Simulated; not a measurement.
# C₂H₇GeNO: reading failed and doubtful runs

3 inputs were typed for C₂H₇GeNO. Each is run as it stands; the log then has to tell whether the result can be used.

Method: the settings change from run to run; program: unnamed code, Gaussian basis.

### Step 1. The molecule

An earlier PBE0-D4 in a triple-zeta def2 set relaxation fixed the geometry.

12 atoms, charge 0, spin multiplicity 1.

Atoms are counted from 1 here; the program's logs count them from 0.

Bond lengths: C1–O2 1.425 Å, C1–H6 1.088 Å, C1–H7 1.091 Å, C1–H8 1.091 Å, O2–C3 1.340 Å, C3–N4 1.264 Å, C3–Ge5 1.977 Å, N4–H9 1.014 Å, Ge5–H10 1.534 Å, Ge5–H11 1.534 Å, Ge5–H12 1.537 Å. Angles: O2–C1–H6 105.7°, O2–C1–H7 110.6°, O2–C1–H8 110.6°, H6–C1–H7 110.8°, H6–C1–H8 110.8°, H7–C1–H8 108.5°, C1–O2–C3 116.1°, O2–C3–N4 121.4°, O2–C3–Ge5 110.6°, N4–C3–Ge5 128.0°, C3–N4–H9 111.4°, C3–Ge5–H10 109.9°, C3–Ge5–H11 109.9°, C3–Ge5–H12 106.8°, H10–Ge5–H11 109.7°, H10–Ge5–H12 110.2°, H11–Ge5–H12 110.2°.

### Step 2. Attempt 1

File in.yaml:

```yaml
crystal:
  periodic: [false, false, false]
  atoms:
    - {symbol: C, position_ang: [-1.701191, 0.683084, -1.032029]}
    - {symbol: O, position_ang: [-0.355198, 0.233550, -0.904851]}
    - {symbol: C, position_ang: [0.053076, -0.064554, 0.336260]}
    - {symbol: N, position_ang: [-0.720020, 0.050275, 1.329782]}
    - {symbol: Ge, position_ang: [1.935488, -0.667380, 0.323339]}
    - {symbol: H, position_ang: [-1.849044, 0.872679, -2.093170]}
    - {symbol: H, position_ang: [-2.395286, -0.079372, -0.674574]}
    - {symbol: H, position_ang: [-1.857852, 1.593204, -0.450629]}
    - {symbol: H, position_ang: [-0.255588, -0.214988, 2.191731]}
    - {symbol: H, position_ang: [2.837516, 0.448543, -0.219597]}
    - {symbol: H, position_ang: [2.077119, -1.919997, -0.551027]}
    - {symbol: H, position_ang: [2.307782, -0.990345, 1.778764]}
basis:
  gaussian: {orbitals: "6-311G**"}
hamiltonian: {xc: {name: wB97}}
```

On the command line:

```sh
> dft run in.yaml --threads 4 --pin off --events-out ev --progress --plain --max-ram 10444MiB
```

What it wrote:

```text
Error: <dir> can't be read: No such file or directory (os error 2)
```

Run time: 0.05 s. Hardware: 4 threads of AMD EPYC 7B13, shared host.

Diagnosis: The run ended at the input check. It says: «<dir> can't be read: No such file or directory (os error 2)» The basis set isn't in the library under that name. Remedy: name a listed orbital basis.

### Step 3. Attempt 2

File in.yaml:

```yaml
crystal:
  periodic: [true, true, true]
  atoms:
    - {symbol: C, position_ang: [-1.633143, 0.655761, -0.990748]}
    - {symbol: O, position_ang: [-0.340990, 0.224208, -0.868657]}
    - {symbol: C, position_ang: [0.050953, -0.061972, 0.322809]}
    - {symbol: N, position_ang: [-0.691219, 0.048264, 1.276591]}
    - {symbol: Ge, position_ang: [1.858068, -0.640685, 0.310405]}
    - {symbol: H, position_ang: [-1.775082, 0.837772, -2.009444]}
    - {symbol: H, position_ang: [-2.299474, -0.076197, -0.647591]}
    - {symbol: H, position_ang: [-1.783538, 1.529476, -0.432604]}
    - {symbol: H, position_ang: [-0.245364, -0.206389, 2.104062]}
    - {symbol: H, position_ang: [2.724016, 0.430602, -0.210814]}
    - {symbol: H, position_ang: [1.994034, -1.843197, -0.528986]}
    - {symbol: H, position_ang: [2.215470, -0.950732, 1.707614]}
basis:
  gaussian: {orbitals: STO-3G, final_grid: {core_spheres: 20, valence_spheres: 16, degree: 47}}
hamiltonian: {xc: {name: SVWN5}}
```

The command is unchanged.

What it wrote:

```text
Error: YAML parse error: error: line 2 column 3: crystal: missing field `lattice` (a structure is typed as `lattice` and `atoms`, a molecule's as `atoms` in Å alone, or read from a run's directory, `checkpoint`)
 --> <input>:2:3
  |
1 | crystal:
2 |   periodic: [true, true, true]
  |   ^ crystal: missing field `lattice` (a structure is typed as `lattice` and `atoms`, a molecule's as `atoms` in Å alone, or read from a run's directory, `checkpoint`)
3 |   atoms:
4 |     - {symbol: C, position_ang: [-1.633143, 0.655761, -0.990748]}
  |
```

It took 0.05 s on 4 threads of AMD EPYC 7B13, shared host.

Diagnosis: The program refused the input. The molecule is marked periodic without a cell. Its coordinates are also moved off the relaxed structure (shortest distance 0.97 Å, against 1.01 Å), and have to be restored too. Cure: set periodic to false, or give a lattice.

### Step 4. Attempt 3

File in.yaml:

```yaml
crystal:
  periodic: [false, false, false]
  atoms:
    - {symbol: C, position_ang: [-3.742620, 1.502786, -2.270464]}
    - {symbol: O, position_ang: [-0.781436, 0.513809, -1.990672]}
    - {symbol: C, position_ang: [0.116767, -0.142018, 0.739771]}
    - {symbol: N, position_ang: [-1.584044, 0.110605, 2.925521]}
    - {symbol: Ge, position_ang: [4.258073, -1.468236, 0.711345]}
    - {symbol: H, position_ang: [-4.067897, 1.919895, -4.604975]}
    - {symbol: H, position_ang: [-5.269629, -0.174618, -1.484062]}
    - {symbol: H, position_ang: [-4.087274, 3.505049, -0.991384]}
    - {symbol: H, position_ang: [-0.562293, -0.472975, 4.821809]}
    - {symbol: H, position_ang: [6.242536, 0.986795, -0.483114]}
    - {symbol: H, position_ang: [4.569662, -4.223992, -1.212259]}
    - {symbol: H, position_ang: [5.077119, -2.178760, 3.913282]}
basis:
  gaussian: {orbitals: 6-31G, point_charges: [{charge: 0.50, position_ang: [6.544, 0.566, -0.573]}]}
hamiltonian: {xc: {name: wB97M-V}}
```

Same command.

What it wrote:

```text
Functional definition: wB97M-V
  name "wB97M-V"
  cite "Mardirossian & Head-Gordon, J. Chem. Phys. 144, 214110 (2016) doi:10.1063/1.4952647"
  cite "Becke, J. Chem. Phys. 107, 8554 (1997) doi:10.1063/1.475007"
  cite "Vydrov & Van Voorhis, J. Chem. Phys. 133, 244103 (2010) doi:10.1063/1.3521275"
  # Of w^i u^j: cxij and so on, Table III.
  parameter omega = 0.3/bohr
  parameter cx = 0.15
  parameter cx01 = 1.007
  parameter cx10 = 0.259
  parameter css00 = 0.443
  parameter css04 = -1.437
  parameter css10 = -4.535
  parameter css20 = -3.390
  parameter css43 = 4.278
  parameter cos00 = 1.000
  parameter cos10 = 1.358
  parameter cos20 = 2.924
  parameter cos21 = -8.812
  parameter cos60 = -1.390
  parameter cos61 = 9.142
  parameter b = 6.0
  parameter c = 0.01
  gx(w, u) = 1 - cx + cx01*u + cx10*w
  gss(w, u) = css00 + css04*u^4 + css10*w + css20*w^2 + css43*w^4*u^3
  gos(w, u) = cos00 + cos10*w + (cos20 + cos21*u)*w^2 + (cos60 + cos61*u)*w^6
  exchange = spin_sum(e_x_unif_sr(omega)*gx(b97_w, b97_u_x)) + cx*exact_x_sr(omega) + exact_x_lr(omega)
  correlation = spin_sum(e_c_pw_mod_same_spin*gss(b97_w, b97_u_same))
      + integral(e_c_pw_mod_opposite_spin*gos(b97_w_opposite, b97_u_opposite)) + vv10(b, c)
944 factors; integrals over basis functions are off by at most 4.9e-4 eV
309 factors; integrals over basis functions are off by at most 2.2e-5 eV
mean field evaluation 1: about -62106.7295 eV, gradient 1.2e2 eV
mean field evaluation 2: about -61397.2467 eV, gradient 2.1e2 eV
mean field evaluation 4: about -62000.4702 eV, gradient 1.4e2 eV
mean field evaluation 8: about -62166.9061 eV, gradient 8.8e0 eV
mean field evaluation 16: about -62169.8333 eV, gradient 2.8e-1 eV
mean field evaluation 32: about -62170.0523 eV, gradient 2.6e-5 eV
mean field evaluation 64: about -62170.0281 eV, gradient 9.3e-1 eV
mean field -62170.05227888 eV, -2284.7072808737 hartree, gradient 8.5e-6 eV, S^2 0.000000; 6 other end points of the search recorded, 0 dependent functions left out
reference -62170.05235503 eV, -2284.7072836725 hartree; 33, 33 occupied and 46, 46 virtual orbitals, 944 factors
Total energy: -62170.05235503 eV, -2284.7072836725 hartree
```

Run time: 12 s. Hardware: 4 threads of AMD EPYC 7B13, shared host; peak memory 0.3 GiB.

**Diagnosis.** It ended without an error, which proves nothing about the input. The geometry is stretched to more than twice its size. The shortest distance is 2.23 Å (N4–H9), against 1.01 Å in the relaxed molecule. Its energy is no property of the relaxed molecule. Cure: use the relaxed coordinates, and remove the point charge.

### Step 5. How the tries ended

| attempt | level | ended | cause | time |
| --- | --- | --- | --- | --- |
| 1 | wB97/6-311G** | refused | the basis set isn't in the library under that name | 0.05 s |
| 2 | SVWN5/STO-3G | refused | the molecule is marked periodic without a cell | 0.05 s |
| 3 | wB97M-V/6-31G | converged | the geometry is stretched to more than twice its size | 12 s |

2 refused, 1 converged. A refusal costs next to no computing time. The dangerous case is the input that converges on a wrong geometry, charge, spin, basis or grid: often only a look at the input shows it.
